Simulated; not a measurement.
# TePt: a line through an energy map

One line of a two-coordinate grid on TePt (P6_3/mmc, No. 194; 4 atoms in the cell): normal strain along x is varied, at amplitude of mode 4 (41 cm⁻¹) = 0.000 Å.

Computed with an electronic-structure code (DFT LDA, scalar-relativistic, plane waves, PAW, unless a step's input says otherwise).

2 further runs of the same task are left out: 2 set aside as unsound or not needed. Runs told in other sessions of the task aren't counted.

**1. The structure to begin with**

The structure is hexagonal, space group P6_3/mmc (No. 194). The conventional cell has a = 4.198 Å, b = 4.198 Å, c = 5.504 Å, α = 90.00°, β = 90.00°, γ = 120.00°. Around Te (site symmetry -6m2) lie 6 Pt at 2.79 Å. Around Pt (site symmetry -3m) lie 2 Pt at 2.75 Å and 6 Te at 2.79 Å.

Structure file:

```xyz
4
Lattice="4.1983 0.0000 0.0000 -2.0991 3.6358 0.0000 0.0000 0.0000 5.5041" Properties=species:S:1:pos:R:3 pbc="T T T"
Te    0.0000    2.4239    1.3760
Te    2.0991    1.2119    4.1281
Pt    0.0000    0.0000    0.0000
Pt    0.0000    0.0000    2.7520
```

This cell was relaxed beforehand with the same method: volume 21.00 Å³/atom, gap on the mesh none (metal).

**2. The scan**

The energy is mapped over a normal mode and a strain (zone-centre modes of the cell shown) (x along [1 0 0], y along [1 2 0], z along [0 0 1] of the conventional cell).

First coordinate, amplitude of mode 4 (41 cm⁻¹), largest displacement in the unstrained cell: 7 values from −0.496 Å. Second coordinate, normal strain along x: 7 values from −7.00 %.

Nothing else is relaxed (the pattern is fixed in fractional coordinates). Energies count from the relaxed high-symmetry cell. Points are written as (first, second).

The modes come from a phonon run on the reference cell, made beforehand.

Displacement patterns for an amplitude of 1 (Å):

```tsv
atom	x1	y1	z1
Te1	0.000	0.000	0.000
Te2	0.000	0.000	0.000
Pt3	1.000	0.000	0.000
Pt4	-1.000	0.000	0.000
```

**3. The run at (0.000 Å, −7.00 %)**

Contents of input.yaml:

```yaml
crystal:
  lattice:
    - [3.9044176878, 0.0, 0.0]
    - [-1.9522088439, 3.6358332308, 0.0]
    - [0.0, 0.0, 5.50407401]
  atoms:
    - { symbol: Te, position: [0.3333333333, 0.6666666667, 0.25] }
    - { symbol: Te, position: [0.6666666667, 0.3333333333, 0.75] }
    - { symbol: Pt, position: [0.0, 0.0, 0.0] }
    - { symbol: Pt, position: [0.0, 0.0, 0.5] }
basis:
  ecutwfc: 420
kpoints:
  mp_grid: { grid: [12, 12, 8] }
hamiltonian:
  xc: lda
  pseudopotentials: { kind: paw, paw: { folder: soft_1 } }
scf:
  occupations: { method: gaussian, width: 0.15 }
output:
  forces: true
  stress: true
  eigenvalues: true
```

On the command line:

```sh
$ dft run input.yaml --threads 2 --pin off --max-ram 4096MiB --backend cpu --events-out ev --progress --plain --runs-dir out
```

The log of the run (excerpt; [...] marks lines left out):

```text
Warning: <dir> the record states the generating functional pbe (its physics header spells it `PBE`), which answers neither for hamiltonian.xc's functional nor for the lda family's — results may be inconsistent (PPs are generated against a specific XC)
[...]
Warning: RAYON_NUM_THREADS=2 ignored (pool sized by the plan → 2); use --threads N
[...]
Pseudopotentials: kind: paw
Pseudopotential: Te, paw, valence charge 16, recommended cutoff 420 eV (normal), <dir>
Pseudopotential: Pt, paw, valence charge 18, recommended cutoff 420 eV (normal), <dir>
Functional definition: SPW92
[...]
Crystal: 4 atoms, lattice volume = 78.135 Å³
Basis set: ecut = 420 eV, 1541 PW (Γ)
Bands: 41, of which v1, the nominal top of the filled ones, is band 34 counted from 1 (33 counted from 0)
Symmetry: 8 space group operations
Space group: Cmcm (ITA 63), of the structure as read, at distance tolerance 4.3e-5 Å
k-points: 215 of 1152
[...]
SCF iter   1: F=—  HF=-38148.508501 eV  |F-HF|=—  |Δ(HF+E_count)|=         —  Δρ=6.39e-2  dr2=3.61e0  ethr=3.10e-3  ⟨swp⟩=7.9  Hψ=37634  notcnv=0
[...]
SCF iter   8: F=-38147.664758 eV  HF=-38147.664758 eV  |F-HF|=2.02e-9  |Δ(HF+E_count)|=   6.53e-8  Δρ=4.65e-6  dr2=1.30e-8  ethr=1.47e-10  ⟨swp⟩=10.7  Hψ=39837  notcnv=0
[...]
SCF converged after 8 iterations
Free energy (F): -38147.664758 eV
[...]
E sigma→0 (E₀):  -38147.653977 eV
Entropy (-TS):   -0.021564 eV (-5.391 meV/atom)
Fermi energy:    18.008957 eV
[...]
--- Forces (eV/Å), atoms counted from 1 ---
  atom   1  Te     0.00000000    -0.31746210     0.00000000
  atom   2  Te    -0.00000000     0.31746210     0.00000000
  atom   3  Pt     0.00000000    -0.00000000     0.00000000
  atom   4  Pt    -0.00000000    -0.00000000     0.00000000
[...]
--- Stress (GPa, compression-positive) ---
       15.771911      -0.000000      -0.000000
       -0.000000      12.106698      -0.000000
       -0.000000      -0.000000      10.257525
  P = ⅓ Tr σ = 12.7120 GPa (127.120 kbar)
--- Band table (eV; the first three rows and the last of 215) ---
[...]
```

It took 17 s on 2 threads of Arm Neoverse V2, shared host; peak memory 0.67 GiB.

That is 0.27 eV from the zero.

**4. Changing settings: occupations.method tetrahedron, width left out**

input.yaml, as its differences from that of step 3:

```diff
@@ -18,6 +18,6 @@
 scf:
-  occupations: { method: gaussian, width: 0.15 }
+  occupations: { method: tetrahedron }
 output:
   forces: true
+  eigenvalues: true
   stress: true
-  eigenvalues: true
```

On the command line:

```sh
$ dft run input.yaml --threads 2 --pin off --max-ram 4096MiB --backend cpu --events-out ev --progress --plain --runs-dir out
```

The log of the run (excerpt; [...] marks lines left out):

```text
Warning: output.forces, output.stress, relax.cell or npt_langevin: where a Kohn–Sham band that disperses or a degenerate level is filled in part under the method tetrahedron, the forces or the stress that this run publishes need not agree with its energy (scf.occupations.method in the [...]
Warning: <dir> the record states the generating functional pbe (its physics header spells it `PBE`), which answers neither for hamiltonian.xc's functional nor for the lda family's — results may be inconsistent (PPs are generated against a specific XC)
[...]
Warning: RAYON_NUM_THREADS=2 ignored (pool sized by the plan → 2); use --threads N
[...]
[... 4 set-up lines as earlier in the session ...]
[...]
Crystal: 4 atoms, lattice volume = 78.135 Å³
Basis set: ecut = 420 eV, 1541 PW (Γ)
Bands: 41, of which v1, the nominal top of the filled ones, is band 34 counted from 1 (33 counted from 0)
[... 2 set-up lines as earlier in the session ...]
k-points: 215 of 1152
[...]
SCF iter   1: F=—  HF=-38148.502669 eV  |F-HF|=—  |Δ(HF+E_count)|=         —  Δρ=6.38e-2  dr2=3.60e0  ethr=3.10e-3  ⟨swp⟩=7.4  Hψ=37253  notcnv=0
[...]
SCF iter   8: F=-38147.658021 eV  HF=-38147.658021 eV  |F-HF|=1.60e-8  |Δ(HF+E_count)|=   2.25e-6  Δρ=6.43e-6  dr2=3.49e-8  ethr=1.47e-10  ⟨swp⟩=7.2  Hψ=45159  notcnv=0
[...]
SCF converged after 8 iterations
Stability not checked: this state was not tested for a lower state beside it, because cold or Methfessel-Paxton smearing, or corrected tetrahedra, fill the levels in a way that the test cannot read (fill_not_monotonic; see scf.lower_state_search)
Free energy (F): -38147.658021 eV
[...]
E sigma→0 (E₀):  -38147.658021 eV
Entropy (-TS):   0.000007 eV (0.002 meV/atom)
Fermi energy:    18.072196 eV
[...]
--- Forces (eV/Å), atoms counted from 1 ---
  atom   1  Te     0.00000000    -0.28358285     0.00000000
  atom   2  Te    -0.00000000     0.28358285     0.00000000
  atom   3  Pt    -0.00000000    -0.00000000    -0.00000000
  atom   4  Pt    -0.00000000    -0.00000000     0.00000000
[...]
--- Stress (GPa, compression-positive) ---
       15.413421      -0.000000      -0.000000
       -0.000000      12.119558      -0.000000
       -0.000000      -0.000000      10.439521
  P = ⅓ Tr σ = 12.6575 GPa (126.575 kbar)
--- Band table (eV; the first three rows and the last of 215) ---
[...]
```

Run time: 17 s. Hardware: 2 threads of Arm Neoverse V2, shared host; peak memory 0.67 GiB.

```tsv
run	ending	energy change	pressure (GPa)	gap (eV)	force (eV/Å)	cycles	time
step 3	converged	0	12.7	0.00	0.32	8	17 s
variant	converged	-1.0 meV/atom (σ→0)	12.7	0.00	0.28	8	17 s
```

Changing the smearing moves the energy by -1.0 meV/atom (σ→0 values), and the largest force goes from 0.32 to 0.28 eV/Å.

**5. Grid point (0.000 Å, −4.67 %)**

input.yaml, as its differences from that of step 3:

```diff
@@ -2,4 +2,4 @@
   lattice:
-    - [3.9044176878, 0.0, 0.0]
-    - [-1.9522088439, 3.6358332308, 0.0]
+    - [4.0022380449, 0.0, 0.0]
+    - [-2.0011190225, 3.6358332308, 0.0]
     - [0.0, 0.0, 5.50407401]
```

On the command line:

```sh
$ dft run input.yaml --threads 2 --pin off --max-ram 4096MiB --backend cpu --events-out ev --progress --plain --runs-dir out
```

The log of the run (excerpt; [...] marks lines left out):

```text
[...]
SCF converged after 8 iterations
Free energy (F): -38147.819422 eV
[...]
E sigma→0 (E₀):  -38147.808010 eV
Entropy (-TS):   -0.022824 eV (-5.706 meV/atom)
Fermi energy:    17.387851 eV
[...]
--- Forces (eV/Å), atoms counted from 1 ---
  atom   1  Te     0.00000000    -0.15800775     0.00000000
  atom   2  Te    -0.00000000     0.15800775     0.00000000
  atom   3  Pt     0.00000000     0.00000000    -0.00000000
  atom   4  Pt     0.00000000     0.00000000     0.00000000
[...]
--- Stress (GPa, compression-positive) ---
        9.695238       0.000000       0.000000
        0.000000       7.481883       0.000000
        0.000000       0.000000       6.229307
  P = ⅓ Tr σ = 7.8021 GPa (78.021 kbar)
--- Band table (eV; the first three rows and the last of 215) ---
[...]
```

Run time: 17 s. Hardware: 2 threads of Arm Neoverse V2, shared host; peak memory 0.68 GiB.

That is 0.11 eV from the zero.

**6. The run at (0.000 Å, −2.33 %)**

input.yaml, as its differences from that of step 5:

```diff
@@ -2,4 +2,4 @@
   lattice:
-    - [4.0022380449, 0.0, 0.0]
-    - [-2.0011190225, 3.6358332308, 0.0]
+    - [4.1004782319, 0.0, 0.0]
+    - [-2.050239116, 3.6358332308, 0.0]
     - [0.0, 0.0, 5.50407401]
```

On the command line:

```sh
$ dft run input.yaml --threads 2 --pin off --max-ram 4096MiB --backend cpu --events-out ev --progress --plain --runs-dir out
```

The log of the run (excerpt; [...] marks lines left out):

```text
Warning: <dir> the record states the generating functional pbe (its physics header spells it `PBE`), which answers neither for hamiltonian.xc's functional nor for the lda family's — results may be inconsistent (PPs are generated against a specific XC)
[...]
Warning: RAYON_NUM_THREADS=2 ignored (pool sized by the plan → 2); use --threads N
[...]
[... 4 set-up lines as earlier in the session ...]
[...]
Crystal: 4 atoms, lattice volume = 82.058 Å³
Basis set: ecut = 420 eV, 1593 PW (Γ)
Bands: 41, of which v1, the nominal top of the filled ones, is band 34 counted from 1 (33 counted from 0)
[... 2 set-up lines as earlier in the session ...]
k-points: 215 of 1152
[...]
SCF iter   1: F=—  HF=-38148.762324 eV  |F-HF|=—  |Δ(HF+E_count)|=         —  Δρ=6.26e-2  dr2=3.73e0  ethr=3.10e-3  ⟨swp⟩=7.8  Hψ=37305  notcnv=0
[...]
SCF iter   8: F=-38147.905473 eV  HF=-38147.905473 eV  |F-HF|=8.02e-9  |Δ(HF+E_count)|=   9.69e-9  Δρ=5.33e-6  dr2=2.46e-8  ethr=1.47e-10  ⟨swp⟩=11.3  Hψ=41402  notcnv=0
[...]
SCF converged after 8 iterations
Free energy (F): -38147.905473 eV
[...]
E sigma→0 (E₀):  -38147.893238 eV
Entropy (-TS):   -0.024469 eV (-6.117 meV/atom)
Fermi energy:    16.794385 eV
[...]
--- Forces (eV/Å), atoms counted from 1 ---
  atom   1  Te     0.00000000    -0.05483104     0.00000000
  atom   2  Te    -0.00000000     0.05483104     0.00000000
  atom   3  Pt     0.00000000    -0.00000000     0.00000000
  atom   4  Pt     0.00000000    -0.00000000     0.00000000
[...]
--- Stress (GPa, compression-positive) ---
        4.468834       0.000000      -0.000000
        0.000000       3.473787      -0.000000
       -0.000000      -0.000000       2.819190
  P = ⅓ Tr σ = 3.5873 GPa (35.873 kbar)
--- Band table (eV; the first three rows and the last of 215) ---
[...]
```

Wall time 17 s (2 threads of Arm Neoverse V2, shared host); peak memory 0.69 GiB.

Energy on the map's scale: 0.027 eV.

**7. The run at (0.000 Å, 2.33 %)**

input.yaml, as its differences from that of step 6:

```diff
@@ -2,4 +2,4 @@
   lattice:
-    - [4.1004782319, 0.0, 0.0]
-    - [-2.050239116, 3.6358332308, 0.0]
+    - [4.2961189462, 0.0, 0.0]
+    - [-2.1480594731, 3.6358332308, 0.0]
     - [0.0, 0.0, 5.50407401]
```

On the command line:

```sh
$ dft run input.yaml --threads 2 --pin off --max-ram 4096MiB --backend cpu --events-out ev --progress --plain --runs-dir out
```

The log of the run (excerpt; [...] marks lines left out):

```text
Warning: <dir> the record states the generating functional pbe (its physics header spells it `PBE`), which answers neither for hamiltonian.xc's functional nor for the lda family's — results may be inconsistent (PPs are generated against a specific XC)
[...]
Warning: RAYON_NUM_THREADS=2 ignored (pool sized by the plan → 2); use --threads N
[...]
[... 4 set-up lines as earlier in the session ...]
[...]
Crystal: 4 atoms, lattice volume = 85.973 Å³
Basis set: ecut = 420 eV, 1685 PW (Γ)
Bands: 41, of which v1, the nominal top of the filled ones, is band 34 counted from 1 (33 counted from 0)
[... 1 set-up line as earlier in the session ...]
Space group: Cmcm (ITA 63), of the structure as read, at distance tolerance 4.4e-5 Å
k-points: 215 of 1152
[...]
SCF iter   1: F=—  HF=-38148.782773 eV  |F-HF|=—  |Δ(HF+E_count)|=         —  Δρ=6.17e-2  dr2=3.86e0  ethr=3.10e-3  ⟨swp⟩=7.7  Hψ=36950  notcnv=0
[...]
SCF iter   8: F=-38147.908828 eV  HF=-38147.908828 eV  |F-HF|=1.40e-8  |Δ(HF+E_count)|=   1.27e-7  Δρ=5.96e-6  dr2=3.67e-8  ethr=1.47e-10  ⟨swp⟩=11.3  Hψ=44356  notcnv=0
[...]
SCF converged after 8 iterations
Free energy (F): -38147.908828 eV
[...]
E sigma→0 (E₀):  -38147.895355 eV
Entropy (-TS):   -0.026946 eV (-6.736 meV/atom)
Fermi energy:    15.694361 eV
[...]
--- Forces (eV/Å), atoms counted from 1 ---
  atom   1  Te     0.00000000     0.01322864     0.00000000
  atom   2  Te    -0.00000000    -0.01322864    -0.00000000
  atom   3  Pt     0.00000000     0.00000000     0.00000000
  atom   4  Pt     0.00000000     0.00000000     0.00000000
[...]
--- Stress (GPa, compression-positive) ---
       -3.761543      -0.000000       0.000000
       -0.000000      -2.959586      -0.000000
        0.000000      -0.000000      -2.375779
  P = ⅓ Tr σ = -3.0323 GPa (-30.323 kbar)
--- Band table (eV; the first three rows and the last of 215) ---
[...]
```

It took 19 s on 2 threads of Arm Neoverse V2, shared host; peak memory 0.71 GiB.

That is 0.023 eV from the zero.

**8. The run at (0.000 Å, 4.67 %)**

input.yaml, as its differences from that of step 7:

```diff
@@ -2,4 +2,4 @@
   lattice:
-    - [4.2961189462, 0.0, 0.0]
-    - [-2.1480594731, 3.6358332308, 0.0]
+    - [4.3943591331, 0.0, 0.0]
+    - [-2.1971795666, 3.6358332308, 0.0]
     - [0.0, 0.0, 5.50407401]
```

On the command line:

```sh
$ dft run input.yaml --threads 2 --pin off --max-ram 4096MiB --backend cpu --events-out ev --progress --plain --runs-dir out
```

The log of the run (excerpt; [...] marks lines left out):

```text
Warning: <dir> the record states the generating functional pbe (its physics header spells it `PBE`), which answers neither for hamiltonian.xc's functional nor for the lda family's — results may be inconsistent (PPs are generated against a specific XC)
[...]
Warning: RAYON_NUM_THREADS=2 ignored (pool sized by the plan → 2); use --threads N
[...]
[... 4 set-up lines as earlier in the session ...]
[...]
Crystal: 4 atoms, lattice volume = 87.939 Å³
Basis set: ecut = 420 eV, 1729 PW (Γ)
Bands: 41, of which v1, the nominal top of the filled ones, is band 34 counted from 1 (33 counted from 0)
[... 2 set-up lines as earlier in the session ...]
k-points: 215 of 1152
[...]
SCF iter   1: F=—  HF=-38148.726218 eV  |F-HF|=—  |Δ(HF+E_count)|=         —  Δρ=6.14e-2  dr2=3.93e0  ethr=3.10e-3  ⟨swp⟩=7.5  Hψ=36711  notcnv=0
[...]
SCF iter   8: F=-38147.842413 eV  HF=-38147.842413 eV  |F-HF|=1.85e-8  |Δ(HF+E_count)|=   1.47e-7  Δρ=6.43e-6  dr2=4.58e-8  ethr=1.47e-10  ⟨swp⟩=11.2  Hψ=44385  notcnv=0
[...]
SCF converged after 8 iterations
Free energy (F): -38147.842413 eV
[...]
E sigma→0 (E₀):  -38147.828516 eV
Entropy (-TS):   -0.027795 eV (-6.949 meV/atom)
Fermi energy:    15.178058 eV
[...]
--- Forces (eV/Å), atoms counted from 1 ---
  atom   1  Te     0.00000000    -0.01061022     0.00000000
  atom   2  Te    -0.00000000     0.01061022     0.00000000
  atom   3  Pt     0.00000000    -0.00000000     0.00000000
  atom   4  Pt     0.00000000     0.00000000     0.00000000
[...]
--- Stress (GPa, compression-positive) ---
       -6.968783      -0.000000      -0.000000
       -0.000000      -5.578514       0.000000
       -0.000000       0.000000      -4.295859
  P = ⅓ Tr σ = -5.6144 GPa (-56.144 kbar)
--- Band table (eV; the first three rows and the last of 215) ---
[...]
```

Run time: 21 s. Hardware: 2 threads of Arm Neoverse V2, shared host; peak memory 0.72 GiB.

Energy on the map's scale: 0.09 eV.

**9. Point (0.000 Å, 7.00 %)**

input.yaml, as its differences from that of step 8:

```diff
@@ -2,4 +2,4 @@
   lattice:
-    - [4.3943591331, 0.0, 0.0]
-    - [-2.1971795666, 3.6358332308, 0.0]
+    - [4.4921794903, 0.0, 0.0]
+    - [-2.2460897451, 3.6358332308, 0.0]
     - [0.0, 0.0, 5.50407401]
@@ -23 +23,5 @@
   eigenvalues: true
+  write_density: true
+  write_potential: true
+  elf: true
+  volumetric_format: npy
```

On the command line:

```sh
$ dft run input.yaml --threads 2 --pin off --max-ram 4096MiB --backend cpu --events-out ev --progress --plain --runs-dir out
```

The log of the run (excerpt; [...] marks lines left out):

```text
[...]
SCF converged after 7 iterations
Free energy (F): -38147.740560 eV
[...]
E sigma→0 (E₀):  -38147.726456 eV
Entropy (-TS):   -0.028208 eV (-7.052 meV/atom)
Fermi energy:    14.685137 eV
[...]
--- Forces (eV/Å), atoms counted from 1 ---
  atom   1  Te    -0.00000000    -0.06517791     0.00000000
  atom   2  Te     0.00000000     0.06517791     0.00000000
  atom   3  Pt     0.00000000     0.00000000     0.00000000
  atom   4  Pt     0.00000000     0.00000000     0.00000000
[...]
--- Stress (GPa, compression-positive) ---
       -9.619915       0.000000       0.000000
        0.000000      -7.858600       0.000000
        0.000000       0.000000      -5.849676
  P = ⅓ Tr σ = -7.7761 GPa (-77.761 kbar)
--- Band table (eV; the first three rows and the last of 215) ---
[...]
```

Run time: 28 s. Hardware: 2 threads of Arm Neoverse V2, shared host; peak memory 0.72 GiB.

Axes a, b and c in the maps are those of this run's conventional cell (a, b, c = 4.492, 7.272, 5.504 Å).

Density in a lattice plane of the grid's cell (edges 7.27 and 5.50 Å, at 0.000 of the third edge), which holds Te and Pt.

Values in e/Å³, 10 rows by 12 columns:
```
 6.04  2.13  0.25  0.07  0.05  0.06  0.16  0.54  1.14  0.58  0.41  2.02
 0.64  0.36  0.12  0.04  0.02  0.05  0.26  2.78 12.94  2.89  0.41  0.40
 0.64  0.36  0.12  0.04  0.02  0.05  0.26  2.78 12.94  2.89  0.41  0.40
 6.04  2.13  0.25  0.07  0.05  0.06  0.16  0.54  1.14  0.58  0.41  2.02
11.80  5.17  0.41  0.18  0.19  0.15  0.11  0.15  0.19  0.18  0.41  5.17
 6.04  2.02  0.41  0.58  1.14  0.54  0.16  0.06  0.05  0.07  0.25  2.13
 0.64  0.40  0.41  2.89 12.94  2.78  0.26  0.05  0.02  0.04  0.12  0.36
 0.64  0.40  0.41  2.89 12.94  2.78  0.26  0.05  0.02  0.04  0.12  0.36
 6.04  2.02  0.41  0.58  1.14  0.54  0.16  0.06  0.05  0.07  0.25  2.13
11.80  5.17  0.41  0.18  0.19  0.15  0.11  0.15  0.19  0.18  0.41  5.17
```
Columns run along the first of these edges and rows up along the second, over one cell in 12 and 10 even steps from the bottom left corner. Atoms in the plane (fractional): Te at (0.33, 0.25), Te at (0.67, 0.75), Pt at (0.00, 0.00), Pt at (0.00, 0.50).

ELF in the same plane.

Ten even steps from ' ' (0.01) to '@' (0.62):
```
@@@@@@**==--::::::::....--**%%%%%%%%%%##++++##@@
####**++==::..        ::**%%##++==++##%%**==++##
======----..        ..==%%##++..  ..==####==--==
====----::..        ..==%%##--      --**##++====
======----..        ..==%%##++..  ..==####==--==
####**++==::..        ::**%%##++==++##%%**==++##
@@@@@@**==--::::::::....--**%%%%%%%%%%##++++##@@
@@@@%%**====**######++::..::++######**====**%%@@
@@@@##++++##%%%%%%%%%%**--....::::::::--==**@@@@
####++==**%%##++==++##%%**::        ..::==++**##
====--==####==..  ..++##%%==..        ..----====
======++##**--      --##%%==..        ..::----==
====--==####==..  ..++##%%==..        ..----====
####++==**%%##++==++##%%**::        ..::==++**##
@@@@##++++##%%%%%%%%%%**--....::::::::--==**@@@@
@@@@%%**====**######++::..::++######**====**%%@@
```
Columns run along the first of these edges and rows up along the second, over one cell in 24 and 16 even steps from the bottom left corner. Atoms in the plane (fractional): Te at (0.33, 0.25), Te at (0.67, 0.75), Pt at (0.00, 0.00), Pt at (0.00, 0.50).

Both are smooth fields of the valence electrons: close to the nuclei they are not physical.

The highest ELF values outside the cores: 0.55 beside Te, off the lines to its neighbours, 1.2 Å from Te.

On the map this point reads 0.19 eV.

**10. What came out**

| normal strain along x (%) | step | energy (eV) | slope (eV per %) | pressure (GPa) | largest force on an atom (eV/Å) |
| --- | --- | --- | --- | --- | --- |
| −7.00 | 3 | 0.27 | −0.083 | 12.7 | 0.32 |
| −4.67 | 5 | 0.11 | −0.051 | 7.8 | 0.16 |
| −2.33 | 6 | 0.027 | −0.023 | 3.6 | 0.06 |
| 0.00 | – | 0.00 | 0.000 | 0.0 | 0.00 |
| 2.33 | 7 | 0.023 | 0.020 | −3.0 | 0.01 |
| 4.67 | 8 | 0.09 | 0.037 | −5.6 | 0.01 |
| 7.00 | 9 | 0.19 | 0.050 | −7.8 | 0.07 |

Energies count from the relaxed high-symmetry cell. Rows without a step come from runs not printed here or follow by symmetry. Slopes come from the forces (and the stress, where the cell changes), not from differences of energies.

```tsv
run	outcome
step 4, run with occupations.method tetrahedron, width left out (against step 3)	-1.0 meV/atom; the largest force goes from 0.32 to 0.28 eV/Å
```

What this shows: Of the points computed the energy is lowest at 0.00 %, 0.00 eV from the zero. A fit to energies and slopes at the lowest point and its two neighbours puts the minimum at 0.012 %, with a curvature of about 0.0092 eV per %². The well is lopsided: two grid steps out, the energy rises by 0.11 eV towards smaller values and 0.09 eV towards larger ones. The highest point computed, at −7.00 %, lies 0.27 eV above the lowest. This is one cut through a surface in two coordinates; it holds the lowest point sampled, which need not be a minimum. A rigid map gives upper bounds: relaxing the other coordinates can only lower a point. The runs treat Pt, Te without spin-orbit coupling.
